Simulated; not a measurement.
# B: from a guess to a relaxed structure

Where does this trial cell of B go when cell and atoms are let free?

Program: an electronic-structure code. Level of theory: DFT PBE, scalar-relativistic, plane waves, PAW. These are calculated values, not measurements.

## (1) Starting point

The structure is tetragonal, space group P4/mmm (No. 123). The conventional cell has a = 2.250 Å, b = 2.250 Å, c = 6.084 Å, α = 90.00°, β = 90.00°, γ = 90.00°. B (site symmetry 4/mmm) is surrounded by 12 B at 2.25 to 2.30 Å. B (site symmetry 4mm) has 12 B at 2.10 to 2.30 Å as nearest neighbours. B (site symmetry 4/mmm) has 12 B at 2.10 to 2.25 Å as nearest neighbours.

Structure file:

```cif
data_structure
_symmetry_space_group_name_H-M 'P 1'
_symmetry_Int_Tables_number 1
_cell_length_a 2.2500
_cell_length_b 2.2500
_cell_length_c 6.0844
_cell_angle_alpha 90.000
_cell_angle_beta 90.000
_cell_angle_gamma 90.000
_cell_volume 30.80
loop_
_atom_site_label
_atom_site_type_symbol
_atom_site_fract_x
_atom_site_fract_y
_atom_site_fract_z
_atom_site_occupancy
B1 B 0.00000 0.00000 0.50000 1
B2 B 0.50000 0.50000 0.22612 1
B3 B 0.50000 0.50000 0.77388 1
B4 B 0.00000 0.00000 0.00000 1
```

The cell is invented: one element on all sites of the Al3Cu type (P4/mmm, No. 123). Its size is a rough estimate.

## (2) The guess as it stands, on a coarse mesh

input.yaml

```yaml
crystal:
  lattice:
    - [2.24997475, 0.0, 0.0]
    - [0.0, 2.24997475, 0.0]
    - [0.0, 0.0, 6.08441366]
  atoms:
    - { symbol: B, position: [0.0, 0.0, 0.5] }
    - { symbol: B, position: [0.5, 0.5, 0.22611551] }
    - { symbol: B, position: [0.5, 0.5, 0.77388449] }
    - { symbol: B, position: [0.0, 0.0, 0.0] }
basis:
  ecutwfc: 420
kpoints:
  mp_grid: { grid: [8, 8, 4] }
hamiltonian:
  xc: pbe
scf:
  occupations: { method: gaussian, width: 0.1 }
  lower_state_search: "off"
output:
  forces: true
  stress: true
  eigenvalues: true
```

Command:

```bash
> dft run input.yaml --threads 1 --pin off --max-ram 2560MiB --backend cpu --events-out ev --progress --plain --runs-dir out
```

The program printed (excerpt; [...] marks lines left out):

```text
Warning: RAYON_NUM_THREADS=1 ignored (pool sized by the plan → 1); use --threads N
[...]
Pseudopotentials: kind: paw
Pseudopotential: B, paw, valence charge 3, recommended cutoff 420 eV (normal), B.paw
Functional definition: PBE
[...]
Crystal: 4 atoms, lattice volume = 30.802 Å³
Basis set: ecut = 420 eV, 609 PW (Γ), exchange–correlation on 32×32×90 points (8 copies of the dense FFT grid, shifted against one another)
Bands: 10, of which v1, the nominal top of the filled ones, is band 6 counted from 1 (5 counted from 0)
Symmetry: 16 space group operations
Space group: P4/mmm (ITA 123), of the structure as read, at distance tolerance 3.1e-5 Å
k-points: 45 of 256
[...]
SCF iter   1: F=—  HF=-616.917285 eV  |F-HF|=—  |Δ(HF+E_count)|=         —  Δρ=5.65e-3  dr2=3.62e-2  ethr=1.77e-3  ⟨swp⟩=4.6  Hψ=5741  notcnv=0
[...]
SCF iter   6: F=-616.912184 eV  HF=-616.912184 eV  |F-HF|=4.28e-9  |Δ(HF+E_count)|=   3.97e-7  Δρ=6.11e-6  dr2=3.27e-9  ethr=8.33e-10  ⟨swp⟩=6.9  Hψ=2938  notcnv=0
[...]
SCF converged after 6 iterations
Free energy (F): -616.912184 eV
[...]
E sigma→0 (E₀):  -616.907239 eV
Entropy (-TS):   -0.009888 eV (-2.472 meV/atom)
Fermi energy:    10.458094 eV
[...]
--- Forces (eV/Å), atoms counted from 1 ---
  atom   1  B     -0.00000000     0.00000000     0.00000000
  atom   2  B     -0.00000000     0.00000000     0.84876423
  atom   3  B     -0.00000000     0.00000000    -0.84876423
  atom   4  B      0.00000000     0.00000000     0.00000000
[...]
--- Stress (GPa, compression-positive) ---
      -40.471564       0.000000       0.000000
        0.000000     -40.471564       0.000000
        0.000000       0.000000     -37.319654
  P = ⅓ Tr σ = -39.4209 GPa (-394.209 kbar)
--- Band table (eV; the first three rows and the last of 45) ---
  k-point 0: bands = ["-6.0125", "-2.3710", "-2.1885", "5.5549", "10.3891", "14.3471", "14.3471", "17.8359", "17.8359", "18.0828", "18.0828", "20.0360", "21.2668", "23.1027"]
[...]
```

Wall time 2.1 s (1 thread of Arm Neoverse N1, shared host); peak memory 0.27 GiB.

From the probe: pressure -39.4 GPa, largest force 0.85 eV/Å, gap on this mesh none (metal). A cheap, loose relaxation comes first.

## (3) Rough relaxation on the coarse mesh

input.yaml: that of step 2 with these lines changed.

```diff
@@ -23 +23,6 @@
   eigenvalues: true
+relax:
+  adjacent_minimum: "off"
+  f_tol: 0.04
+  max_steps: 70
+  cell: { stress_tol: 0.4 }
```

Command:

```bash
> dft run input.yaml --threads 1 --pin off --max-ram 2560MiB --backend cpu --events-out ev --progress --plain --runs-dir out
```

The program printed:

```text
Warning: RAYON_NUM_THREADS=1 ignored (pool sized by the plan → 1); use --threads N
Engine: dft, aarch64-unknown-linux-gnu
Pseudopotentials: kind: paw
Pseudopotential: B, paw, valence charge 3, recommended cutoff 420 eV (normal), B.paw
Functional definition: PBE
  parameter kappa = 0.804
  parameter beta = 0.06672455060314922
  exchange = pbe_x(kappa = kappa, mu = beta*pi^2/3)
  correlation = pbe_c(beta = beta)
Crystal: 4 atoms, lattice volume = 30.802 Å³
Basis set: ecut = 420 eV, 609 PW (Γ), exchange–correlation on 32×32×90 points (8 copies of the dense FFT grid, shifted against one another)
Bands: 10, of which v1, the nominal top of the filled ones, is band 6 counted from 1 (5 counted from 0)
Symmetry: 16 space group operations
Space group: P4/mmm (ITA 123), of the structure as read, at distance tolerance 3.1e-5 Å
k-points: 45 of 256
Non-local potential: B, projectors of the file, l = 0: 2, l = 1: 2, l = 2: 1
PAW form: soft (Blöchl's): semilocal exchange-correlation on the pseudo side does not see the compensation charge
PAW one-centre angular grid: B, 110 points (default); XC on 64 Gauss nodes
Initial density: superposition of atomic densities (neutral atoms: chi_scale 0, normalization atom), corrected by the library's trained network
Initial wavefunctions: pseudopotential atomic-orbital guess
Functional: x = pbe(κ = 0.804, μ = 0.2195149727645171), c = pbe(β = 0.06672455060314922)
SCF iter   1: F=—  HF=-616.917285 eV  |F-HF|=—  |Δ(HF+E_count)|=         —  Δρ=5.65e-3  dr2=3.62e-2  ethr=1.77e-3  ⟨swp⟩=4.6  Hψ=5741  notcnv=0
automatic band count: the SCF goes on with 14 bands, as 10 were too few: the levels above may hold too much charge
preconditioner: auto → none  [metal: Δε(μ)=0.085 eV  Ē_g=12.116 eV  σ=0.100 eV  W_gap=0.42  n_scr=4 (ndim 8)  ℏωp=23.2 eV  f_vac=0.000  D(μ)=1.75/eV (n_scr^D=18)  sad-step TF]
SCF iter   2: F=—  HF=-616.915702 eV  |F-HF|=—  |Δ(HF+E_count)|=   1.58e-3  Δρ=4.28e-3  dr2=2.40e-2  ethr=3.02e-4  ⟨swp⟩=1.0  Hψ=990  notcnv=0  defer=1
SCF iter   3: F=—  HF=-616.912245 eV  |F-HF|=—  |Δ(HF+E_count)|=   3.46e-3  Δρ=8.75e-4  dr2=2.33e-4  ethr=2.00e-4  ⟨swp⟩=1.6  Hψ=555  notcnv=0  defer=1
SCF iter   4: F=—  HF=-616.912184 eV  |F-HF|=—  |Δ(HF+E_count)|=   6.05e-5  Δρ=2.79e-4  dr2=8.38e-5  ethr=1.94e-6  ⟨swp⟩=2.7  Hψ=796  notcnv=0  defer=1
SCF iter   5: F=—  HF=-616.912183 eV  |F-HF|=—  |Δ(HF+E_count)|=   8.34e-7  Δρ=6.21e-5  dr2=8.27e-7  ethr=6.98e-7  ⟨swp⟩=1.5  Hψ=566  notcnv=0  defer=3
SCF iter   6: F=-616.912184 eV  HF=-616.912184 eV  |F-HF|=4.28e-9  |Δ(HF+E_count)|=   3.97e-7  Δρ=6.11e-6  dr2=3.27e-9  ethr=8.33e-10  ⟨swp⟩=6.9  Hψ=2938  notcnv=0
SCF 1 converged in 6 iterations: F = -616.912184 eV  dr2 = 3.27e-9
relax step   1: F+E_penalty+E_count = -616.91218371 eV  Δ(F+E_penalty+E_count) = +0.000e0 eV  max|allowed force component| = 8.488e-1 eV/Å  Δτ_max = 0.0000 Å  P = -39.421 GPa  Ω = 30.802 Å³  (6 SCF iters, dr2 threshold 1.00e-7 eV, accepted)
Crystal: 4 atoms, lattice volume = 26.562 Å³
Basis set: ecut = 420 eV, 511 PW (Γ), exchange–correlation on 32×32×90 points (8 copies of the dense FFT grid, shifted against one another)
Bands: 14, of which v1, the nominal top of the filled ones, is band 6 counted from 1 (5 counted from 0)
Initial density: handed on by an earlier stage of this run
Initial wavefunctions: those handed on with the density
iter 1 solved again at ethr=1.44e-4 eV; its pass at ethr=3.10e-3 eV (dr2=1.72e-2 eV) is discarded
SCF iter   1: F=—  HF=-617.954388 eV  |F-HF|=—  |Δ(HF+E_count)|=         —  Δρ=7.60e-3  dr2=1.69e-2  ethr=1.44e-4  ⟨swp⟩=1.2  Hψ=4495  notcnv=0
preconditioner: auto → none  [insulator: Δε(μ)=0.140 eV  Ē_g=13.638 eV  σ=0.100 eV  W_gap=0.55  n_scr=4 (ndim 8)  ℏωp=25.0 eV  f_vac=0.000  D(μ)=1.30/eV (n_scr^D=8)  ε∞_Penn≈4.3]
SCF iter   2: F=—  HF=-617.950477 eV  |F-HF|=—  |Δ(HF+E_count)|=   3.91e-3  Δρ=3.52e-3  dr2=1.68e-3  ethr=1.41e-4  ⟨swp⟩=1.2  Hψ=640  notcnv=0
SCF iter   3: F=—  HF=-617.949952 eV  |F-HF|=—  |Δ(HF+E_count)|=   5.25e-4  Δρ=7.42e-4  dr2=2.69e-4  ethr=1.40e-5  ⟨swp⟩=1.4  Hψ=708  notcnv=0
SCF iter   4: F=—  HF=-617.949915 eV  |F-HF|=—  |Δ(HF+E_count)|=   3.71e-5  Δρ=6.98e-5  dr2=7.19e-7  ethr=2.24e-6  ⟨swp⟩=1.3  Hψ=659  notcnv=0
iter 5 did not close the SCF: its close was put off for the readings that it lacked (scf_convergence_deferred on its scf_iter line)
SCF iter   5: F=-617.949915 eV  HF=-617.949915 eV  |F-HF|=1.08e-9  |Δ(HF+E_count)|=   4.22e-8  Δρ=1.20e-5  dr2=1.52e-8  ethr=5.99e-9  ⟨swp⟩=2.7  Hψ=895  notcnv=0
SCF iter   6: F=-617.949915 eV  HF=-617.949915 eV  |F-HF|=1.10e-11  |Δ(HF+E_count)|=  6.01e-10  Δρ=6.77e-7  dr2=5.49e-11  ethr=1.26e-10  ⟨swp⟩=1.6  Hψ=2116  notcnv=0
SCF 2 converged in 6 iterations: F = -617.949915 eV  dr2 = 5.49e-11
relax step   2: F+E_penalty+E_count = -617.94991493 eV  Δ(F+E_penalty+E_count) = -1.038e0 eV  max|allowed force component| = 7.184e-1 eV/Å  Δτ_max = 0.0814 Å  P = -24.455 GPa  Ω = 26.562 Å³  energy of the carried Pulay correction = +8.397e-3 eV  (6 SCF iters, dr2 threshold 4.00e-7 eV, accepted)
Crystal: 4 atoms, lattice volume = 23.098 Å³
Basis set: ecut = 420 eV, 471 PW (Γ), exchange–correlation on 32×32×90 points (8 copies of the dense FFT grid, shifted against one another)
iter 1 solved again at ethr=1.98e-4 eV; its pass at ethr=3.10e-3 eV (dr2=2.37e-2 eV) is discarded
SCF iter   1: F=—  HF=-618.237271 eV  |F-HF|=—  |Δ(HF+E_count)|=         —  Δρ=9.37e-3  dr2=2.31e-2  ethr=1.98e-4  ⟨swp⟩=1.3  Hψ=4479  notcnv=0
preconditioner: auto → none  [metal: Δε(μ)=0.002 eV  Ē_g=15.325 eV  σ=0.100 eV  W_gap=0.01  n_scr=4 (ndim 8)  ℏωp=26.8 eV  f_vac=0.000  D(μ)=1.72/eV (n_scr^D=18)]
SCF iter   2: F=—  HF=-618.232191 eV  |F-HF|=—  |Δ(HF+E_count)|=   5.08e-3  Δρ=4.27e-3  dr2=2.04e-3  ethr=1.92e-4  ⟨swp⟩=1.2  Hψ=643  notcnv=0
SCF iter   3: F=—  HF=-618.231551 eV  |F-HF|=—  |Δ(HF+E_count)|=   6.40e-4  Δρ=8.10e-4  dr2=1.82e-4  ethr=1.70e-5  ⟨swp⟩=1.1  Hψ=640  notcnv=0
SCF iter   4: F=—  HF=-618.231530 eV  |F-HF|=—  |Δ(HF+E_count)|=   2.09e-5  Δρ=7.06e-5  dr2=4.72e-7  ethr=1.51e-6  ⟨swp⟩=1.3  Hψ=658  notcnv=0
iter 5 did not close the SCF: its close was put off for the readings that it lacked (scf_convergence_deferred on its scf_iter line)
SCF iter   5: F=-618.231530 eV  HF=-618.231530 eV  |F-HF|=8.70e-10  |Δ(HF+E_count)|=   9.41e-8  Δρ=6.63e-6  dr2=4.11e-9  ethr=3.94e-9  ⟨swp⟩=2.5  Hψ=898  notcnv=0
SCF iter   6: F=-618.231530 eV  HF=-618.231530 eV  |F-HF|=4.60e-11  |Δ(HF+E_count)|=  3.41e-10  Δρ=9.11e-7  dr2=1.29e-10  ethr=3.43e-11  ⟨swp⟩=1.8  Hψ=2172  notcnv=0
the search or the solves at the SCF's close seem to have found levels that the self-consistency loop had missed (the run counts 5). By its estimate they hold under 1e-12 electrons; where the run keeps them, the occupations were computed again with them
SCF 3 converged in 6 iterations: F = -618.231530 eV  dr2 = 1.29e-10
relax step   3: F+E_penalty+E_count = -618.23152996 eV  Δ(F+E_penalty+E_count) = -2.816e-1 eV  max|allowed force component| = 2.463e-2 eV/Å  Δτ_max = 0.0621 Å  P = +6.554 GPa  Ω = 23.098 Å³  energy of the carried Pulay correction = +1.624e-2 eV  (6 SCF iters, dr2 threshold 4.00e-7 eV, accepted)
[... 12 lines left out ...]
relax step   4: F+E_penalty+E_count = -618.25056344 eV  Δ(F+E_penalty+E_count) = -1.903e-2 eV  max|allowed force component| = 6.345e-4 eV/Å  Δτ_max = 0.0017 Å  P = -0.003 GPa  Ω = 23.649 Å³  energy of the carried Pulay correction = +1.493e-2 eV  (6 SCF iters, dr2 threshold 4.00e-7 eV, accepted)
[... 14 lines left out ...]
relax step   5: F+E_penalty+E_count = -618.25063957 eV  Δ(F+E_penalty+E_count) = -7.614e-5 eV  max|allowed force component| = 6.656e-4 eV/Å  Δτ_max = 0.0000 Å  P = +0.033 GPa  Ω = 23.646 Å³  energy of the carried Pulay correction = +1.493e-2 eV  (6 SCF iters, dr2 threshold 4.00e-7 eV, accepted)
[... 17 lines left out ...]
relax step   6: F+E_penalty+E_count = -618.24588498 eV  Δ(F+E_penalty+E_count) = +4.755e-3 eV  max|allowed force component| = 6.663e-4 eV/Å  Δτ_max = 0.0000 Å  P = -0.418 GPa  Ω = 23.646 Å³  stress off target by 5.02e-1 GPa  SCF on the basis re-selected at this cell (its energy is not comparable with the rows above)  (8 SCF iters)
[... 15 lines left out ...]
relax step   7: F+E_penalty+E_count = -618.24599383 eV  Δ(F+E_penalty+E_count) = -1.088e-4 eV  max|allowed force component| = 1.331e-4 eV/Å  Δτ_max = 0.0000 Å  P = -0.000 GPa  Ω = 23.610 Å³  energy of the carried Pulay correction = +5.607e-5 eV  (6 SCF iters, dr2 threshold 4.00e-7 eV, accepted)
iter 1 solved again at ethr=5.85e-9 eV; its pass at ethr=3.10e-3 eV (dr2=7.01e-7 eV) is discarded
SCF iter   1: F=—  HF=-618.245952 eV  |F-HF|=—  |Δ(HF+E_count)|=         —  Δρ=4.67e-6  dr2=5.05e-10  ethr=5.85e-9  ⟨swp⟩=3.0  Hψ=4870  notcnv=0
iter 2 did not close the SCF: its close was put off for the readings that it lacked (scf_convergence_deferred on its scf_iter line)
SCF iter   2: F=-618.245952 eV  HF=-618.245952 eV  |F-HF|=5.69e-10  |Δ(HF+E_count)|=   4.27e-7  Δρ=2.38e-6  dr2=1.33e-10  ethr=4.21e-12  ⟨swp⟩=2.0  Hψ=907  notcnv=0
iter 3 did not close the SCF: its close was put off for the readings that it lacked (scf_convergence_deferred on its scf_iter line)
SCF iter   3: F=-618.245952 eV  HF=-618.245952 eV  |F-HF|=3.07e-12  |Δ(HF+E_count)|=  5.78e-10  Δρ=2.60e-7  dr2=4.78e-12  ethr=1.11e-12  ⟨swp⟩=2.1  Hψ=907  notcnv=0
iter 4 did not close the SCF: its close was put off for the readings that it lacked (scf_convergence_deferred on its scf_iter line)
SCF iter   4: F=-618.245952 eV  HF=-618.245952 eV  |F-HF|=4.55e-13  |Δ(HF+E_count)|=  4.77e-12  Δρ=6.75e-8  dr2=8.89e-13  ethr=1.00e-12  ⟨swp⟩=1.0  Hψ=630  notcnv=0
iter 5 did not close the SCF: its close was put off for the readings that it lacked (scf_convergence_deferred on its scf_iter line)
SCF iter   5: F=-618.245952 eV  HF=-618.245952 eV  |F-HF|=0.00e0  |Δ(HF+E_count)|=  2.27e-13  Δρ=1.01e-8  dr2=1.65e-14  ethr=1.00e-12  ⟨swp⟩=1.0  Hψ=630  notcnv=0
SCF iter   6: F=-618.245952 eV  HF=-618.245952 eV  |F-HF|=1.14e-13  |Δ(HF+E_count)|=    0.00e0  Δρ=2.68e-9  dr2=1.38e-15  ethr=1.00e-12  ⟨swp⟩=1.0  Hψ=1440  notcnv=0
SCF 8 converged in 6 iterations: F = -618.245952 eV  dr2 = 1.38e-15
relax step   8: F+E_penalty+E_count = -618.24595202 eV  Δ(F+E_penalty+E_count) = +4.180e-5 eV  max|allowed force component| = 1.332e-4 eV/Å  Δτ_max = 0.0000 Å  P = -0.003 GPa  Ω = 23.610 Å³  stress off target by 3.34e-3 GPa  SCF on the basis re-selected at this cell (its energy is not comparable with the rows above)  (6 SCF iters)
basis re-selected at this cell: Δ(F+E_penalty+E_count) = +4.180e-5 eV, ΔP = -0.003 GPa vs the last step (what re-selecting the basis moved, of the pressure what is left beyond the Pulay correction that the steps carried, after the strain that the cell walked since its last selection, with what the two solves' SCF thresholds leave and, on support functions, any second-order correction that the steps lacked; it is no measure of the basis error at this ecutwfc). This SCF's stress stands 3.34e-3 GPa from its target on what of the cell is left free (relax.cell.stress_tol is 4.00e-1 GPa) and its largest allowed force component is 1.33e-4 eV/Å (relax.f_tol is 4.00e-2 eV/Å): within both
SCF converged after 6 iterations
Free energy (F): -618.245952 eV
Harris-Foulkes:  -618.245952 eV  (|F-HF|=1.14e-13)
Internal energy: -618.236285 eV  (E = F + TS)
E sigma→0 (E₀):  -618.241119 eV
Entropy (-TS):   -0.009667 eV (-2.417 meV/atom)
Fermi energy:    14.390889 eV
--- Per-component energies (eV) ---
  E_band       = 75.902821
  E_kinetic    = 194.662895
  E_local      = -1.615202  (includes V_loc(G=0)·N_el)
  E_nonlocal   = 45.360160
  E_hartree    = 1.001586
  E_xc         = -129.910117
  E_vxc        = -154.665569  (∫ρ·V_xc dr)
  E_paw        = -313.500554  (= ΣΔE_a)
  E_vpaw       = -9.842628  (= ΣTr[D̂ρ^β])
  E_aug_tail   = -0.000007  (compensation charges beyond the density's cutoff)
  E_ewald      = -414.235046
  E_smearing   = -0.009667  (= −TS)
  E_closure    = 0.000000  (closes the sum)
  Σ components = -618.245952   (vs F -618.245952, Δ=0.00e0)
--- Forces (eV/Å), atoms counted from 1 ---
  atom   1  B      0.00000000     0.00000000     0.00000000
  atom   2  B      0.00000000     0.00000000     0.00013317
  atom   3  B      0.00000000     0.00000000    -0.00013317
  atom   4  B      0.00000000     0.00000000     0.00000000
  max |Σ_I F_I| component: 2.47e-32 eV/Å
--- Stress (GPa, compression-positive) ---
       -0.002408       0.000000       0.000000
        0.000000      -0.002408       0.000000
        0.000000       0.000000      -0.003341
  P = ⅓ Tr σ = -0.0027 GPa (-0.027 kbar)
--- Band table (eV; the first three rows and the last of 45) ---
  k-point 0: bands = ["-4.7403", "-0.9194", "-0.9194", "7.8430", "15.2169", "19.7937", "19.7937", "23.6802", "23.6802", "23.6802", "23.6802", "27.9834", "27.9834", "29.6847"]
  k-point 1: bands = ["-4.5008", "-2.5868", "1.1995", "6.3352", "17.1582", "20.0464", "20.0464", "22.0252", "22.0252", "25.0200", "25.6674", "25.6674", "29.3938", "29.6083"]
  k-point 2: bands = ["-3.7827", "-3.7826", "3.7039", "3.7039", "20.7975", "20.7975", "20.7977", "20.7977", "20.9896", "20.9898", "27.7859", "27.7859", "27.7860", "27.7860"]
  k-point 44: bands = ["8.0628", "8.0628", "8.0629", "8.0629", "13.8989", "13.8989", "13.8990", "13.8990", "16.6972", "16.6972", "16.6973", "16.6973", "19.5133", "19.5133"]
--- Relaxed structure (6 steps of the walk, 6 accepted, 2 SCFs on fresh bases) ---
  F+E_penalty+E_count = -618.24595202 eV   max|allowed force component| = 1.332e-4 eV/Å   (the final SCF, on the basis selected at the relaxed cell)
  cell:  # Å, volume = 23.6096 Å³
    - [2.054625230106353, 1.3823779234512562e-33, 0.0]
    - [1.3823779234512562e-33, 2.054625230106353, 0.0]
    - [0.0, 0.0, 5.592719136221307]
  atoms:
    - { symbol: B, position: [1.471212995574978e-35, -9.362264517295314e-36, 0.5] }
    - { symbol: B, position: [0.5, 0.5, 0.24999856469555412] }
    - { symbol: B, position: [0.5, 0.5, 0.7500014353044457] }
    - { symbol: B, position: [-6.687331798068083e-36, 1.3374663596136163e-36, 0.0] }
```

It took 15 s on 1 thread of Arm Neoverse N1, shared host; peak memory 0.28 GiB.

Relaxation path:

```csv
step,energy from step 1 (eV/cell),largest force component (eV/Å),pressure (GPa),volume (Å³)
1,0.0000,0.8488,-39.42,30.80
2,-1.0377,0.7184,-24.45,26.56
3,-1.3193,0.0246,6.55,23.10
4,-1.3384,0.0006,0.00,23.65
5,-1.3385,0.0007,0.03,23.65
6,-1.3337,0.0007,-0.42,23.65
7,-1.3338,0.0001,0.00,23.61
8,-1.3338,0.0001,0.00,23.61
```

Step 1 is the start. Steps 6, 8 each repeat the geometry before them on a plane-wave basis chosen anew, so the energy can jump there without any move.

|  | before | after | change |
| --- | --- | --- | --- |
| a (Å) | 2.250 | 2.055 | -8.7 % |
| b (Å) | 2.250 | 2.055 | -8.7 % |
| c (Å) | 6.084 | 5.593 | -8.1 % |
| volume (Å³/atom) | 7.70 | 5.90 | -23.3 % |
| shortest distance (Å) | 2.103 | 2.016 | -4.1 % |
| space group (0.01 Å) | P4/mmm | I4/mmm | changed |

(Continued in part 2 of 2.)
